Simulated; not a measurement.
TaB2Mo:

```
Ta Mo B
1.0
     3.12205    0.00000    0.00000
     0.00000    1.61160    4.28445
     0.00000   -1.61160    4.28445
Ta Mo B
1 1 2
Direct
  0.00000 0.14600 0.14600
  0.50000 0.85565 0.85565
  0.00000 0.43972 0.43972
  0.50000 0.55863 0.55863
```

The cell comes from a database or a generator and needn't be the stable form of this composition.

Program: an electronic-structure code. Alike in all runs: task band structure; potentials or basis built-in PAW; cell as given; k mesh 9 × 9 × 9; smearing fermi-dirac 0.05 eV.

Q: Order these runs on this cell by their pressure, lowest first.
A. level PBEsol+U; spin off; U Mo d U = 8 eV, Ta d U = 8 eV; cutoff (eV) 420; hubbard projectors ortho-atomic (the default); double counting fll (the default)
B. level PBEsol; spin SOC, no magnetisation; cutoff (eV) 420
C. level LDA; spin off; cutoff (eV) 420
D. level PBEsol+U; spin off; U Mo d U = 4 eV, Ta d U = 4 eV; cutoff (eV) 420; hubbard projectors ortho-atomic (the default); double counting fll (the default)
E. level r2SCAN; spin off; cutoff (eV) 500

A: C (-10.1 GPa), B (-4.7 GPa), D (-2.3 GPa), E (-0.7 GPa), A (3.9 GPa).

Caveats: the PAW data sets come from PBE, with cores solved anew for the run's functional, which leaves a small shift of forces and pressure; U without spin polarisation on a metal has little footing (some runs); the U is typed as a test and isn't derived for this compound (some runs).

Not every run made on this cell is shown here.

Wall-clock times with 4 atoms in the input: LDA band structure, 15 s; PBEsol+U band structure (2 runs), 16 to 19 s each; r2SCAN band structure, 23 s; PBEsol band structure with spin-orbit coupling, 2 min. They ran on 2 threads of AMD EPYC (Zen 3) or Arm Neoverse V2. Each time covers all that its run computed. The hosts were shared, and the program was a development build.
